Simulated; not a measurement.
# ZnNi: trial inputs, part 2 of 2

The task: vary one input for ZnNi at random, run each variation, and where one fails, undo its changes one group at a time.

DFT PBE, scalar-relativistic, plane waves, PAW for the reference; the trials change it, as their inputs show.

These settings were drawn at random to show what each does; none of the numbers is a converged property of the crystal.

The input of step 2, to which the differences refer:

```yaml
crystal:
  lattice:
    - [2.7541809127, 0.0, 0.0]
    - [0.0, 2.7541809127, 0.0]
    - [0.0, 0.0, 3.214]
  atoms:
    - { symbol: Zn, position: [0.5, 0.5, 0.5] }
    - { symbol: Ni, position: [0.0, 0.0, 0.0] }
basis:
  ecutwfc: 420
kpoints:
  mp_grid: { grid: [6, 6, 4] }
hamiltonian:
  xc: pbe
scf:
  occupations: { method: gaussian, width: 0.1 }
output:
  forces: true
  stress: true
  eigenvalues: true
```

**8. Trial 4**

The input, input.yaml:

```yaml
crystal:
  lattice:
    - [2.7131788832, 0.0, 0.0]
    - [0.0, 2.7131788832, 0.0]
    - [0.0, 0.0, 3.1661525538]
  atoms:
    - { symbol: Zn, position: [0.5, 0.5, 0.5] }
    - { symbol: Ni, position: [0.0, 0.0, 0.0] }
total_charge: 0.25
basis:
  ecutwfc: 420
kpoints:
  mp_grid: { grid: [6, 6, 4] }
hamiltonian:
  xc: pbe
scf:
  occupations: { method: gaussian, width: 0.1 }
  max_iter: 86
output:
  forces: true
  stress: true
  eigenvalues: true
spin: 2
```

Launch:

```sh
$ dft run input.yaml --threads 1 --pin off --max-ram 1331MiB --backend cpu --events-out ev --progress --plain --runs-dir out
```

Standard output:

```text
Error: YAML parse error: error: line 23 column 1: unknown field `spin`, expected one of crystal, accuracy, basis, kpoints, hamiltonian, magnetization, projection, total_charge, correlation, batch, efield, external_charges, scf, relax, neb, saddle, md, ramp, phonons, dielectric, real_time, elastic, magnetic_configurations, gw, evaluate, workflow, output, checkpoint, execution
  --> <input>:23:1
   |
21 |   stress: true
22 |   eigenvalues: true
23 | spin: 2
   | ^ unknown field `spin`, expected one of crystal, accuracy, basis, kpoints, hamiltonian, magnetization, projection, total_charge, correlation, batch, efield, external_charges, scf, relax, neb, saddle, md, ramp, phonons, dielectric, real_time, elastic, magnetic_configurations, gw, evaluate, workflow, output, checkpoint, execution
```

It took 0.02 s on 1 thread, shared host; peak memory 0.06 GiB.

The program refuses the input.

**9. Trial 4, without the unknown key**

Edit input.yaml of step 8 so:

```diff
@@ -22,2 +22 @@
   eigenvalues: true
-spin: 2
```

Launch:

```sh
$ dft run input.yaml --threads 1 --pin off --max-ram 1331MiB --backend cpu --events-out ev --progress --plain --runs-dir out
```

Standard output (excerpt; [...] marks lines left out):

```text
Warning: RAYON_NUM_THREADS=1 ignored (pool sized by the plan → 1); use --threads N
[...]
Pseudopotentials: kind: paw
Pseudopotential: Zn, paw, valence charge 12, recommended cutoff 420 eV (normal), Zn.paw
Pseudopotential: Ni, paw, valence charge 18, recommended cutoff 420 eV (normal), Ni.paw
Functional definition: PBE
[...]
Crystal: 2 atoms, lattice volume = 23.307 Å³
Basis set: ecut = 420 eV, 463 PW (Γ), exchange–correlation on 40×40×48 points (8 copies of the dense FFT grid, shifted against one another)
Bands: 19, of which v1, the nominal top of the filled ones, is band 15 counted from 1 (14 counted from 0)
Symmetry: 16 space group operations
Space group: P4/mmm (ITA 123), of the structure as read, at distance tolerance 2.9e-5 Å
k-points: 30 of 144
[...]
SCF iter   1: F=—  HF=-9163.682216 eV  |F-HF|=—  |Δ(HF+E_count)|=         —  Δρ=1.63e-1  dr2=3.91e0  ethr=1.77e-3  ⟨swp⟩=5.0  Hψ=2457  notcnv=0
[...]
SCF iter   7: F=-9163.114843 eV  HF=-9163.114843 eV  |F-HF|=6.19e-9  |Δ(HF+E_count)|=   1.84e-5  Δρ=2.34e-5  dr2=5.72e-8  ethr=3.36e-10  ⟨swp⟩=5.8  Hψ=3117  notcnv=0
[...]
SCF converged after 7 iterations
Free energy (F): -9163.114843 eV
[...]
E sigma→0 (E₀):  -9163.112889 eV
Entropy (-TS):   -0.003909 eV (-1.954 meV/atom)
Fermi energy:    15.214058 eV
[...]
--- Forces (eV/Å), atoms counted from 1 ---
  atom   1  Zn     0.00000000     0.00000000     0.00000000
  atom   2  Ni    -0.00000000     0.00000000     0.00000000
[...]
--- Stress (GPa, compression-positive) ---
       11.255048       0.000000       0.000000
        0.000000      11.255048       0.000000
        0.000000       0.000000      10.242677
  P = ⅓ Tr σ = 10.9176 GPa (109.176 kbar)
--- Band table (eV; the first three rows and the last of 30) ---
  k-point 0: bands = ["-87.4559", "-47.8479", "-47.8292", "-47.8292", "5.4895", "8.0596", "8.1387", "8.9459", "8.9459", "9.1164", "13.1989", "13.4121", "14.6113", "14.6113", "14.7963", "19.7299", "25.2112", "25.2112", "25.8308"]
[...]
```

Wall time 2.2 s (1 thread of an Arm CPU, shared host); peak memory 0.28 GiB.

The run converges in 7 SCF iterations on 30 irreducible k-points: pressure 10.92 GPa (with the neutralising background of the charged cell), no gap on the mesh.

**10. Trial 5**

The input, input.yaml:

```yaml
crystal:
  lattice:
    - [2.6171074885, 0.0, 0.0]
    - [0.0, 2.6171074885, 0.0]
    - [0.0, 0.0, 3.0540417404]
  atoms:
    - { symbol: Zn, position: [0.5, 0.5, 0.5] }
    - { symbol: Ni, position: [0.0, 0.0, 0.0] }
basis:
  ecutwfc: "23 Ry"
kpoints:
  mp_grid: { grid: [6, 6, 4] }
hamiltonian:
  xc: pbe
  dispersion: none
scf:
  occupations: { method: tetrahedron }
output:
  forces: true
  stress: true
  eigenvalues: true
```

Launch:

```sh
$ dft run input.yaml --threads 1 --pin off --max-ram 1331MiB --backend cpu --events-out ev --progress --plain --runs-dir out
```

Standard output (excerpt; [...] marks lines left out):

```text
Warning: output.forces, output.stress, relax.cell or npt_langevin: where a Kohn–Sham band that disperses or a degenerate level is filled in part under the method tetrahedron, the forces or the stress that this run publishes need not agree with its energy (scf.occupations.method in the [...]
Warning: basis.ecutwfc = 312.930941828862 eV is below the records' recommended 420 eV, and the density's cutoff is lower with it unless basis.ecutrho_ratio is high enough to keep the records' density cutoff: compare with a run at a higher cutoff
Warning: RAYON_NUM_THREADS=1 ignored (pool sized by the plan → 1); use --threads N
[...]
Pseudopotentials: kind: paw
Pseudopotential: Zn, paw, valence charge 12, recommended cutoff 420 eV (normal), Zn.paw
Pseudopotential: Ni, paw, valence charge 18, recommended cutoff 420 eV (normal), Ni.paw
Functional definition: PBE
[...]
Crystal: 2 atoms, lattice volume = 20.918 Å³
Basis set: ecut = 312.930941828862 eV, 269 PW (Γ), exchange–correlation on 32×32×36 points (8 copies of the dense FFT grid, shifted against one another)
Bands: 19, of which v1, the nominal top of the filled ones, is band 15 counted from 1 (14 counted from 0)
[...]
SCF iter   8: F=-9158.773005 eV  HF=-9158.773005 eV  |F-HF|=8.09e-10  |Δ(HF+E_count)|=   1.05e-5  Δρ=2.32e-6  dr2=1.03e-9  ethr=3.33e-10  ⟨swp⟩=2.8  Hψ=2179  notcnv=0
[...]
SCF converged after 8 iterations
Stability not checked: this state was not tested for a lower state beside it, because cold or Methfessel-Paxton smearing, or corrected tetrahedra, fill the levels in a way that the test cannot read (fill_not_monotonic; see scf.lower_state_search)
Free energy (F): -9158.773005 eV
[...]
E sigma→0 (E₀):  -9158.773005 eV
Entropy (-TS):   -0.011150 eV (-5.575 meV/atom)
Fermi energy:    18.206300 eV
[...]
--- Forces (eV/Å), atoms counted from 1 ---
  atom   1  Zn     0.00000000     0.00000000     0.00000000
  atom   2  Ni    -0.00000000     0.00000000     0.00000000
[...]
--- Stress (GPa, compression-positive) ---
       31.309566       0.000000       0.000000
        0.000000      31.309566       0.000000
        0.000000       0.000000      31.271803
  P = ⅓ Tr σ = 31.2970 GPa (312.970 kbar)
--- Band table (eV; the first three rows and the last of 30) ---
  k-point 0: bands = ["-85.2139", "-45.6206", "-45.5830", "-45.5830", "6.7530", "9.6898", "9.7483", "10.7912", "10.7912", "11.0130", "15.2151", "15.4758", "16.9142", "16.9142", "17.1143", "22.1108", "28.0498", "28.0498", "28.9622"]
[...]
```

Wall time 1.6 s (1 thread of an Arm CPU, shared host); peak memory 0.26 GiB.

The run converges in 8 SCF iterations on 30 irreducible k-points: pressure 31.30 GPa, no gap on the mesh. It warns that the cutoff lies under the recommended one; that forces and stress under tetrahedra may miss the energy's slope.

**11. Trial 6**

Edit input.yaml of step 2 so:

```diff
@@ -9,3 +9,3 @@
 basis:
-  ecutwfc: 420
+  ecutwfc: 280
 kpoints:
@@ -16,2 +16,3 @@
   occupations: { method: gaussian, width: 0.1 }
+  n_extra_bands: 3
 output:
```

Launch:

```sh
$ dft run input.yaml --threads 1 --pin off --max-ram 1331MiB --backend cpu --events-out ev --progress --plain --runs-dir out
```

Standard output (excerpt; [...] marks lines left out):

```text
Warning: basis.ecutwfc = 280 eV is below the records' recommended 420 eV, and the density's cutoff is lower with it unless basis.ecutrho_ratio is high enough to keep the records' density cutoff: compare with a run at a higher cutoff
Warning: RAYON_NUM_THREADS=1 ignored (pool sized by the plan → 1); use --threads N
scf.n_extra_bands = 3 over 15 filled bands (N_el = 30.0): the run solves 18 bands
[...]
Pseudopotentials: kind: paw
Pseudopotential: Zn, paw, valence charge 12, recommended cutoff 420 eV (normal), Zn.paw
Pseudopotential: Ni, paw, valence charge 18, recommended cutoff 420 eV (normal), Ni.paw
Functional definition: PBE
[...]
Crystal: 2 atoms, lattice volume = 24.380 Å³
Basis set: ecut = 280 eV, 269 PW (Γ), exchange–correlation on 32×32×36 points (8 copies of the dense FFT grid, shifted against one another)
Bands: 18, of which v1, the nominal top of the filled ones, is band 15 counted from 1 (14 counted from 0)
Symmetry: 16 space group operations
Space group: P4/mmm (ITA 123), of the structure as read, at distance tolerance 2.9e-5 Å
k-points: 30 of 144
[...]
SCF iter   1: F=—  HF=-9158.313832 eV  |F-HF|=—  |Δ(HF+E_count)|=         —  Δρ=1.48e-2  dr2=1.53e-2  ethr=1.77e-3  ⟨swp⟩=3.4  Hψ=2041  notcnv=0
[...]
SCF iter   7: F=-9158.254839 eV  HF=-9158.254839 eV  |F-HF|=2.36e-11  |Δ(HF+E_count)|=   1.22e-9  Δρ=2.02e-6  dr2=4.85e-10  ethr=1.42e-10  ⟨swp⟩=2.0  Hψ=1762  notcnv=0
[...]
SCF converged after 7 iterations
Free energy (F): -9158.254839 eV
[...]
E sigma→0 (E₀):  -9158.253877 eV
Entropy (-TS):   -0.001925 eV (-0.962 meV/atom)
Fermi energy:    14.662405 eV
[...]
--- Forces (eV/Å), atoms counted from 1 ---
  atom   1  Zn     0.00000000     0.00000000     0.00000000
  atom   2  Ni    -0.00000000    -0.00000000     0.00000000
[...]
--- Stress (GPa, compression-positive) ---
        0.420849       0.000000       0.000000
        0.000000       0.420849       0.000000
        0.000000       0.000000       2.225100
  P = ⅓ Tr σ = 1.0223 GPa (10.223 kbar)
--- Band table (eV; the first three rows and the last of 30) ---
  k-point 0: bands = ["-88.2244", "-48.5786", "-48.5786", "-48.5743", "4.8019", "6.9112", "6.9996", "7.7040", "7.7040", "7.8392", "12.4927", "12.6542", "13.8895", "13.8895", "14.0329", "18.6655", "23.9793", "23.9793"]
[...]
```

It took 1.4 s on 1 thread of an Arm CPU, shared host; peak memory 0.26 GiB.

The run converges in 7 SCF iterations on 30 irreducible k-points: energy 511 meV per atom above the reference, pressure 1.02 GPa, no gap on the mesh. It warns that the cutoff lies under the recommended one.

**12. Summary of the trials**

What follows sums up all 2 parts.

```
trial                                                                          keys drawn  first outcome          set back  last run, energy against the reference (per atom)  its CPU time
    1                                                   the Hubbard term, the occupations      converged              none                                                n/a         4.1 s
    2                                                   the wavefunction cutoff, the task        refused          the task                                           0.00 meV         1.8 s
    3                                          the Hubbard term, the task, the functional        refused  the Hubbard term                                                n/a         3.6 s
    4                                           the structure, the charge, an unknown key        refused    an unknown key                                                n/a         2.2 s
    5  the structure, the dispersion correction, the wavefunction cutoff, the occupations      converged              none                                                n/a         1.5 s
    6                                             the band count, the wavefunction cutoff      converged              none                                            511 meV         1.4 s
```

Of the 6 drawn inputs in this table 3 converged at once. These settings were drawn at random to show what each does; none of the numbers is a converged property of the crystal.
